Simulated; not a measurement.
# AlGa3N4: a normal mode against strain

How does the energy of AlGa3N4 (P-43m, No. 215; 8 atoms in the cell) change over two coordinates at once? A grid of runs gives the map.

Computed with an electronic-structure code (DFT PBE, scalar-relativistic, plane waves, PAW, unless a step's input says otherwise).

2 further runs of the same task are left out: 2 set aside as unsound or not needed. Runs told in other sessions of the task aren't counted.

## Step 1: The structure to begin with

Symmetry: P-43m, No. 215, cubic system. The conventional cell has a = 4.511 Å, b = 4.511 Å, c = 4.511 Å, α = 90.00°, β = 90.00°, γ = 90.00°. Al (site symmetry -43m) is surrounded by 4 N at 1.91 Å. Ga (site symmetry -42m) has 4 N at 1.97 Å in its first shell of neighbours. N (site symmetry 3m) is surrounded by 1 Al at 1.91 Å and 3 Ga at 1.97 Å.

Coordinates:

```
CELL_PARAMETERS angstrom
4.51144 0.00000 0.00000
0.00000 4.51144 0.00000
0.00000 0.00000 4.51144
ATOMIC_POSITIONS crystal
Al 0.00000 0.00000 0.00000
Ga 0.50000 0.50000 0.00000
Ga 0.50000 0.00000 0.50000
Ga 0.00000 0.50000 0.50000
N 0.75578 0.75578 0.24422
N 0.75578 0.24422 0.75578
N 0.24422 0.75578 0.75578
N 0.24422 0.24422 0.24422
```

It goes back to an entry of the Materials Project, which need not be the stable form.

This cell was relaxed beforehand with the same method: volume 11.48 Å³/atom, gap on the mesh 2.15 eV.

## Step 2: The grid

The energy is mapped over a normal mode and a strain (zone-centre modes of the cell shown) (x along [1 0 0], y along [0 1 0], z along [0 0 1] of the conventional cell).

The axes are (1) amplitude of mode 4 (186 cm⁻¹), largest displacement in the unstrained cell: 7 values from −0.251 Å; (2) normal strain along x: 7 values from −7.00 %.

Nothing else is relaxed (the pattern is fixed in fractional coordinates). Energies count from the relaxed high-symmetry cell. Points are written as (first, second).

The modes come from a phonon run on the reference cell, made beforehand.

Displacement patterns for an amplitude of 1 (Å):

| atom | x1 | y1 | z1 |
| --- | --- | --- | --- |
| Al1 | 0.000 | 0.000 | 0.000 |
| Ga2 | 1.000 | 0.000 | 0.000 |
| Ga3 | -1.000 | 0.000 | 0.000 |
| Ga4 | 0.000 | 0.000 | 0.000 |
| N5 | 0.000 | 0.293 | 0.293 |
| N6 | 0.000 | -0.293 | -0.293 |
| N7 | 0.000 | -0.293 | 0.293 |
| N8 | 0.000 | 0.293 | -0.293 |

Of the runs on the grid, 7 are shown in the steps below; the others differ only in the two coordinates.

## Step 3: Point (−0.251 Å, −7.00 %)

The input, input.yaml:

```yaml
crystal:
  lattice:
    - [4.1956400162, 0.0, 0.0]
    - [0.0, 4.5114408776, 0.0]
    - [0.0, 0.0, 4.5114408776]
  atoms:
    - { symbol: Al, position: [0.0, 0.0, 0.0] }
    - { symbol: Ga, position: [0.444363673, 0.5000000909, 0.0] }
    - { symbol: Ga, position: [0.555636327, 0.0, 0.49999931] }
    - { symbol: Ga, position: [0.0, 0.4999999091, 0.50000069] }
    - { symbol: "N", position: [0.7557799965, 0.7395005651, 0.2279412575] }
    - { symbol: "N", position: [0.7557795395, 0.2604990311, 0.7720587956] }
    - { symbol: "N", position: [0.2442204073, 0.7720589709, 0.7395007404] }
    - { symbol: "N", position: [0.2442200567, 0.2279414329, 0.2604992065] }
basis:
  ecutwfc: 520.0
kpoints:
  mp_grid: { grid: [6, 6, 6] }
hamiltonian:
  xc: pbe
  pseudopotentials: { kind: paw, paw: { folder: soft_1 } }
scf:
  occupations: { method: gaussian, width: 0.05 }
output:
  forces: true
  stress: true
  eigenvalues: true
```

Command:

```console
$ dft run input.yaml --threads 2 --pin off --max-ram 4096MiB --backend cpu --events-out ev --progress --plain --runs-dir out
```

Log (excerpt; [...] marks lines left out):

```text
Warning: the atoms were moved onto the symmetric positions of the space group found under crystal.symmetry.tolerance 1.0e-5 (fractional; no operation is sought that the atoms, as they stand in a round, miss by more than twice it, and no atom is moved by as much as it), and the run uses [...]
Warning: RAYON_NUM_THREADS=2 ignored (pool sized by the plan → 2); use --threads N
[...]
Pseudopotentials: kind: paw
Pseudopotential: Al, paw, valence charge 3, recommended cutoff 420 eV (normal), <dir>
Pseudopotential: Ga, paw, valence charge 13, recommended cutoff 420 eV (normal), <dir>
Pseudopotential: N, paw, valence charge 5, recommended cutoff 420 eV (normal), <dir>
Functional definition: PBE
[...]
Crystal: 8 atoms, lattice volume = 85.394 Å³
Basis set: ecut = 520 eV, 2323 PW (Γ), exchange–correlation on 64×72×72 points (8 copies of the dense FFT grid, shifted against one another)
Bands: 39, of which v1, the nominal top of the filled ones, is band 31 counted from 1 (30 counted from 0)
Symmetry: 4 space group operations
Space group: P-4 (ITA 81), of the structure as read, at distance tolerance 4.4e-5 Å
k-points: 44 of 216 (time reversal used)
[...]
SCF iter   1: F=—  HF=-13430.568590 eV  |F-HF|=—  |Δ(HF+E_count)|=         —  Δρ=1.25e-1  dr2=1.22e1  ethr=3.10e-3  ⟨swp⟩=6.3  Hψ=6563  notcnv=0
[...]
SCF iter   9: F=-13427.082653 eV  HF=-13427.082653 eV  |F-HF|=3.50e-8  |Δ(HF+E_count)|=   5.08e-7  Δρ=5.30e-6  dr2=1.36e-8  ethr=1.61e-10  ⟨swp⟩=10.3  Hψ=7842  notcnv=0
[...]
SCF converged after 9 iterations
Free energy (F): -13427.082653 eV
[...]
E sigma→0 (E₀):  -13427.082653 eV
Fermi energy:    10.960955 eV
[...]
--- Forces (eV/Å), atoms counted from 1 ---
  atom   1  Al     0.00000000    -0.00000000     0.00000000
  atom   2  Ga     1.97808806     0.00000000    -0.00000000
  atom   3  Ga    -1.97808806     0.00000000    -0.00000000
  atom   4  Ga     0.00000000     0.00000000    -0.00000000
  atom   5  N     -0.04854822     0.07861566     0.11976978
  atom   6  N     -0.04854822    -0.07861566    -0.11976978
  atom   7  N      0.04854822    -0.11976978     0.07861566
  atom   8  N      0.04854822     0.11976978    -0.07861566
[...]
--- Stress (GPa, compression-positive) ---
       16.205315       0.000000      -0.000000
        0.000000      12.328637      -0.000042
       -0.000000       0.000042      12.328637
  P = ⅓ Tr σ = 13.6209 GPa (136.209 kbar)
--- Band table (eV; the first three rows and the last of 44) ---
[...]
```

It took 20 s on 2 threads of Arm Neoverse N1, shared host; peak memory 0.42 GiB.

Energy on the map's scale: 0.87 eV.

## Step 4: The run at (−0.251 Å, 2.33 %)

Edit input.yaml of step 3 so:

```diff
@@ -2,3 +2,3 @@
   lattice:
-    - [4.1956400162, 0.0, 0.0]
+    - [4.61655745, 0.0, 0.0]
     - [0.0, 4.5114408776, 0.0]
```

Command:

```console
$ dft run input.yaml --threads 2 --pin off --max-ram 4096MiB --backend cpu --events-out ev --progress --plain --runs-dir out
```

Log (excerpt; [...] marks lines left out):

```text
Warning: the atoms were moved onto the symmetric positions of the space group found under crystal.symmetry.tolerance 1.0e-5 (fractional; no operation is sought that the atoms, as they stand in a round, miss by more than twice it, and no atom is moved by as much as it), and the run uses [...]
Warning: RAYON_NUM_THREADS=2 ignored (pool sized by the plan → 2); use --threads N
[...]
[... 5 set-up lines as earlier in the session ...]
[...]
Crystal: 8 atoms, lattice volume = 93.961 Å³
Basis set: ecut = 520 eV, 2533 PW (Γ), exchange–correlation on 72×72×72 points (8 copies of the dense FFT grid, shifted against one another)
Bands: 39, of which v1, the nominal top of the filled ones, is band 31 counted from 1 (30 counted from 0)
[... 1 set-up line as earlier in the session ...]
[...]
SCF iter   1: F=—  HF=-13430.245108 eV  |F-HF|=—  |Δ(HF+E_count)|=         —  Δρ=1.11e-1  dr2=1.07e1  ethr=3.10e-3  ⟨swp⟩=6.5  Hψ=6578  notcnv=0
[...]
SCF iter   9: F=-13427.304419 eV  HF=-13427.304419 eV  |F-HF|=4.81e-8  |Δ(HF+E_count)|=   3.27e-7  Δρ=9.77e-6  dr2=9.20e-8  ethr=1.61e-10  ⟨swp⟩=8.5  Hψ=8583  notcnv=0
[...]
SCF converged after 9 iterations
Free energy (F): -13427.304419 eV
[...]
E sigma→0 (E₀):  -13427.304419 eV
Fermi energy:    9.250544 eV
[...]
--- Forces (eV/Å), atoms counted from 1 ---
  atom   1  Al     0.00000000    -0.00000000     0.00000000
  atom   2  Ga     2.07909812     0.00000000    -0.00000000
  atom   3  Ga    -2.07909812     0.00000000     0.00000000
  atom   4  Ga     0.00000000     0.00000000    -0.00000000
  atom   5  N     -0.02673727     0.24401279     0.19254352
  atom   6  N     -0.02673727    -0.24401279    -0.19254352
  atom   7  N      0.02673727    -0.19254352     0.24401279
  atom   8  N      0.02673727     0.19254352    -0.24401279
[...]
--- Stress (GPa, compression-positive) ---
       -7.277757       0.000000      -0.000000
        0.000000      -2.223231      -0.000048
       -0.000000       0.000048      -2.223231
  P = ⅓ Tr σ = -3.9081 GPa (-39.081 kbar)
--- Band table (eV; the first three rows and the last of 44) ---
[...]
```

It took 23 s on 2 threads of Arm Neoverse N1, shared host; peak memory 0.44 GiB.

On the map this point reads 0.65 eV.

## Step 5: Grid point (−0.251 Å, 7.00 %)

Edit input.yaml of step 4 so:

```diff
@@ -2,3 +2,3 @@
   lattice:
-    - [4.61655745, 0.0, 0.0]
+    - [4.827241739, 0.0, 0.0]
     - [0.0, 4.5114408776, 0.0]
```

Command:

```console
$ dft run input.yaml --threads 2 --pin off --max-ram 4096MiB --backend cpu --events-out ev --progress --plain --runs-dir out
```

Log (excerpt; [...] marks lines left out):

```text
Warning: the atoms were moved onto the symmetric positions of the space group found under crystal.symmetry.tolerance 1.0e-5 (fractional; no operation is sought that the atoms, as they stand in a round, miss by more than twice it, and no atom is moved by as much as it), and the run uses [...]
Warning: RAYON_NUM_THREADS=2 ignored (pool sized by the plan → 2); use --threads N
[...]
[... 5 set-up lines as earlier in the session ...]
[...]
Crystal: 8 atoms, lattice volume = 98.249 Å³
Basis set: ecut = 520 eV, 2629 PW (Γ), exchange–correlation on 72×72×72 points (8 copies of the dense FFT grid, shifted against one another)
Bands: 39, of which v1, the nominal top of the filled ones, is band 31 counted from 1 (30 counted from 0)
[... 1 set-up line as earlier in the session ...]
[...]
SCF iter   1: F=—  HF=-13429.676489 eV  |F-HF|=—  |Δ(HF+E_count)|=         —  Δρ=1.05e-1  dr2=9.98e0  ethr=3.10e-3  ⟨swp⟩=6.4  Hψ=6509  notcnv=0  defer=1
[...]
SCF iter   9: F=-13426.969773 eV  HF=-13426.969773 eV  |F-HF|=2.24e-9  |Δ(HF+E_count)|=   6.01e-7  Δρ=7.73e-6  dr2=3.09e-8  ethr=1.61e-10  ⟨swp⟩=9.4  Hψ=7629  notcnv=0
[...]
SCF converged after 9 iterations
Free energy (F): -13426.969773 eV
[...]
E sigma→0 (E₀):  -13426.969773 eV
Fermi energy:    8.556841 eV
[...]
--- Forces (eV/Å), atoms counted from 1 ---
  atom   1  Al    -0.00000000     0.00000000     0.00000000
  atom   2  Ga     1.97474839    -0.00000000     0.00000000
  atom   3  Ga    -1.97474839    -0.00000000    -0.00000000
  atom   4  Ga     0.00000000    -0.00000000    -0.00000000
  atom   5  N      0.01980105     0.33543353     0.24908441
  atom   6  N      0.01980105    -0.33543353    -0.24908441
  atom   7  N     -0.01980105    -0.24908441     0.33543353
  atom   8  N     -0.01980105     0.24908441    -0.33543353
[...]
--- Stress (GPa, compression-positive) ---
      -17.556875       0.000000      -0.000000
        0.000000      -6.452360      -0.000046
       -0.000000       0.000046      -6.452360
  P = ⅓ Tr σ = -10.1539 GPa (-101.539 kbar)
--- Band table (eV; the first three rows and the last of 44) ---
[...]
```

Run time: 23 s. Hardware: 2 threads of Arm Neoverse N1, shared host; peak memory 0.44 GiB.

Energy on the map's scale: 0.99 eV.

## Step 6: Point (−0.251 Å, −2.33 %)

Edit input.yaml of step 5 so:

```diff
@@ -2,3 +2,3 @@
   lattice:
-    - [4.827241739, 0.0, 0.0]
+    - [4.4063243052, 0.0, 0.0]
     - [0.0, 4.5114408776, 0.0]
```

Command:

```console
$ dft run input.yaml --threads 2 --pin off --max-ram 4096MiB --backend cpu --events-out ev --progress --plain --runs-dir out
```

Log (excerpt; [...] marks lines left out):

```text
[...]
SCF converged after 9 iterations
Free energy (F): -13427.350644 eV
[...]
E sigma→0 (E₀):  -13427.350644 eV
Fermi energy:    10.050111 eV
[...]
--- Forces (eV/Å), atoms counted from 1 ---
  atom   1  Al     0.00000000    -0.00000000     0.00000000
  atom   2  Ga     2.08401320     0.00000000    -0.00000000
  atom   3  Ga    -2.08401320     0.00000000     0.00000000
  atom   4  Ga     0.00000000     0.00000000    -0.00000000
  atom   5  N     -0.05144006     0.15693471     0.14733209
  atom   6  N     -0.05144006    -0.15693471    -0.14733209
  atom   7  N      0.05144006    -0.14733209     0.15693471
  atom   8  N      0.05144006     0.14733209    -0.15693471
[...]
--- Stress (GPa, compression-positive) ---
        3.977328       0.000000      -0.000000
        0.000000       3.875669      -0.000047
       -0.000000       0.000047       3.875669
  P = ⅓ Tr σ = 3.9096 GPa (39.096 kbar)
--- Band table (eV; the first three rows and the last of 44) ---
[...]
```

Run time: 23 s. Hardware: 2 threads of Arm Neoverse N1, shared host; peak memory 0.43 GiB.

That is 0.60 eV from the zero.

## Step 7: Grid point (−0.251 Å, 0.00 %)

Edit input.yaml of step 6 so:

```diff
@@ -2,3 +2,3 @@
   lattice:
-    - [4.4063243052, 0.0, 0.0]
+    - [4.5114408776, 0.0, 0.0]
     - [0.0, 4.5114408776, 0.0]
```

Command:

```console
$ dft run input.yaml --threads 2 --pin off --max-ram 4096MiB --backend cpu --events-out ev --progress --plain --runs-dir out
```

Log (excerpt; [...] marks lines left out):

```text
[...]
SCF converged after 10 iterations
Free energy (F): -13427.365110 eV
[...]
E sigma→0 (E₀):  -13427.365110 eV
Fermi energy:    9.622267 eV
[...]
--- Forces (eV/Å), atoms counted from 1 ---
  atom   1  Al     0.00000000    -0.00000000     0.00000000
  atom   2  Ga     2.09469225     0.00000000    -0.00000000
  atom   3  Ga    -2.09469225     0.00000000     0.00000000
  atom   4  Ga     0.00000000     0.00000000    -0.00000000
  atom   5  N     -0.04219614     0.19960970     0.16818909
  atom   6  N     -0.04219614    -0.19960970    -0.16818909
  atom   7  N      0.04219614    -0.16818909     0.19960970
  atom   8  N      0.04219614     0.16818909    -0.19960970
[...]
--- Stress (GPa, compression-positive) ---
       -1.770837       0.000000      -0.000000
        0.000000       0.564741      -0.000049
       -0.000000       0.000049       0.564741
  P = ⅓ Tr σ = -0.2138 GPa (-2.138 kbar)
--- Band table (eV; the first three rows and the last of 44) ---
[...]
```

It took 25 s on 2 threads of Arm Neoverse N1, shared host; peak memory 0.43 GiB.

That is 0.59 eV from the zero.

## Step 8: The run at (−0.251 Å, −4.67 %)

Edit input.yaml of step 7 so:

```diff
@@ -2,3 +2,3 @@
   lattice:
-    - [4.5114408776, 0.0, 0.0]
+    - [4.3007565886, 0.0, 0.0]
     - [0.0, 4.5114408776, 0.0]
```

Command:

```console
$ dft run input.yaml --threads 2 --pin off --max-ram 4096MiB --backend cpu --events-out ev --progress --plain --runs-dir out
```

Log (excerpt; [...] marks lines left out):

```text
[...]
SCF converged after 9 iterations
Free energy (F): -13427.257270 eV
[...]
E sigma→0 (E₀):  -13427.257270 eV
Fermi energy:    10.496932 eV
[...]
--- Forces (eV/Å), atoms counted from 1 ---
  atom   1  Al     0.00000000    -0.00000000     0.00000000
  atom   2  Ga     2.04539792     0.00000000    -0.00000000
  atom   3  Ga    -2.04539792     0.00000000    -0.00000000
  atom   4  Ga     0.00000000     0.00000000    -0.00000000
  atom   5  N     -0.05374997     0.11627258     0.13087414
  atom   6  N     -0.05374997    -0.11627258    -0.13087414
  atom   7  N      0.05374997    -0.13087414     0.11627258
  atom   8  N      0.05374997     0.13087414    -0.11627258
[...]
--- Stress (GPa, compression-positive) ---
        9.987035       0.000000      -0.000000
        0.000000       7.786724      -0.000045
       -0.000000       0.000045       7.786724
  P = ⅓ Tr σ = 8.5202 GPa (85.202 kbar)
--- Band table (eV; the first three rows and the last of 44) ---
[...]
```

Wall time 20 s (2 threads of Arm Neoverse N1, shared host); peak memory 0.42 GiB.

On the map this point reads 0.70 eV.

## Step 9: Grid point (−0.251 Å, 4.67 %)

Edit input.yaml of step 8 so:

```diff
@@ -2,3 +2,3 @@
   lattice:
-    - [4.3007565886, 0.0, 0.0]
+    - [4.7221251666, 0.0, 0.0]
     - [0.0, 4.5114408776, 0.0]
```

Command:

```console
$ dft run input.yaml --threads 2 --pin off --max-ram 4096MiB --backend cpu --events-out ev --progress --plain --runs-dir out
```

Log (excerpt; [...] marks lines left out):

```text
[...]
SCF converged after 9 iterations
Free energy (F): -13427.171132 eV
[...]
E sigma→0 (E₀):  -13427.171132 eV
Fermi energy:    8.895763 eV
[...]
--- Forces (eV/Å), atoms counted from 1 ---
  atom   1  Al    -0.00000000     0.00000000     0.00000000
  atom   2  Ga     2.03837671    -0.00000000     0.00000000
  atom   3  Ga    -2.03837671    -0.00000000    -0.00000000
  atom   4  Ga     0.00000000    -0.00000000    -0.00000000
  atom   5  N     -0.00583260     0.28954556     0.21992230
  atom   6  N     -0.00583260    -0.28954556    -0.21992230
  atom   7  N      0.00583260    -0.21992230     0.28954556
  atom   8  N      0.00583260     0.21992230    -0.28954556
[...]
--- Stress (GPa, compression-positive) ---
      -12.557891       0.000000      -0.000000
        0.000000      -4.552099      -0.000049
       -0.000000       0.000049      -4.552099
  P = ⅓ Tr σ = -7.2207 GPa (-72.207 kbar)
--- Band table (eV; the first three rows and the last of 44) ---
[...]
```

Wall time 23 s (2 threads of Arm Neoverse N1, shared host); peak memory 0.44 GiB.

Energy on the map's scale: 0.78 eV.

## Step 10: Energy over the grid

28 points were computed, 21 more follow by symmetry. Energies in eV, from the relaxed high-symmetry cell:

```
normal strain along x (%) ↓, amplitude of mode 4 (186 cm⁻¹), largest displacement in the unstrained cell (Å) →  −0.251  −0.167  −0.084  0.000  0.084  0.167  0.251
                                                                                                          7.00    0.99    0.64    0.42   0.35   0.42   0.64   0.99
                                                                                                          4.67    0.78    0.44    0.23   0.16   0.23   0.44   0.78
                                                                                                          2.33    0.65    0.31    0.11   0.04   0.11   0.31   0.65
                                                                                                          0.00    0.59    0.26    0.07   0.00   0.07   0.26   0.59
                                                                                                         −2.33    0.60    0.29    0.10   0.04   0.10   0.29   0.60
                                                                                                         −4.67    0.70    0.40    0.23   0.17   0.23   0.40   0.70
                                                                                                         −7.00    0.87    0.60    0.43   0.38   0.43   0.60   0.87
```

On the same grid, pressure (GPa):

| normal strain along x (%) ↓, amplitude of mode 4 (186 cm⁻¹), largest displacement in the unstrained cell (Å) → | −0.251 | −0.167 | −0.084 | 0.000 | 0.084 | 0.167 | 0.251 |
| --- | --- | --- | --- | --- | --- | --- | --- |
| 7.00 | −10.2 | −10.4 | −10.5 | −10.6 | −10.5 | −10.4 | −10.2 |
| 4.67 | −7.2 | −7.3 | −7.4 | −7.4 | −7.4 | −7.3 | −7.2 |
| 2.33 | −3.9 | −3.9 | −3.9 | −3.9 | −3.9 | −3.9 | −3.9 |
| 0.00 | −0.2 | −0.1 | 0.0 | 0.0 | 0.0 | −0.1 | −0.2 |
| −2.33 | 3.9 | 4.2 | 4.3 | 4.4 | 4.3 | 4.2 | 3.9 |
| −4.67 | 8.5 | 8.9 | 9.1 | 9.2 | 9.1 | 8.9 | 8.5 |
| −7.00 | 13.6 | 14.1 | 14.5 | 14.6 | 14.5 | 14.1 | 13.6 |

The band gap on the k-mesh (eV) at each point:

```csv
"normal strain along x (%) ↓, amplitude of mode 4 (186 cm⁻¹), largest displacement in the unstrained cell (Å) →",−0.251,−0.167,−0.084,0.000,0.084,0.167,0.251
7.00,1.47,1.51,1.54,1.55,1.54,1.51,1.47
4.67,1.66,1.71,1.75,1.76,1.75,1.71,1.66
2.33,1.85,1.91,1.94,1.95,1.94,1.91,1.85
0.00,2.04,2.10,2.13,2.15,2.13,2.10,2.04
−2.33,2.14,2.20,2.23,2.24,2.23,2.20,2.14
−4.67,2.26,2.31,2.33,2.35,2.33,2.31,2.26
−7.00,2.38,2.42,2.44,2.45,2.44,2.42,2.38
```

## Step 11: Outcome

| quantity | value |
| --- | --- |
| lowest point | (0.000 Å, 0.00 %), 0.00 eV |
| highest computed point | (−0.251 Å, 7.00 %), 0.99 eV above the lowest |
| pressure (GPa) | −10.6 at (0.000 Å, 7.00 %) to 14.6 at (0.000 Å, −7.00 %); 0.0 at the lowest point |
| band gap on the k-mesh (eV) | 1.47 at (−0.251 Å, 7.00 %) to 2.45 at (0.000 Å, −7.00 %); 2.15 at the lowest point |
| time for all points | 11 min on 2 threads, shared host |

**Reading.** The lowest computed point is at (0.000 Å, 0.00 %), which is the relaxed high-symmetry cell itself. The grid shows no well of another kind. The highest computed point, (−0.251 Å, 7.00 %), lies 0.99 eV above the lowest. Round the minimum the two coordinates are nearly uncoupled.

These are semilocal Kohn-Sham gaps, which aren't the measured quantity. Such gaps usually fall short of the measured ones.
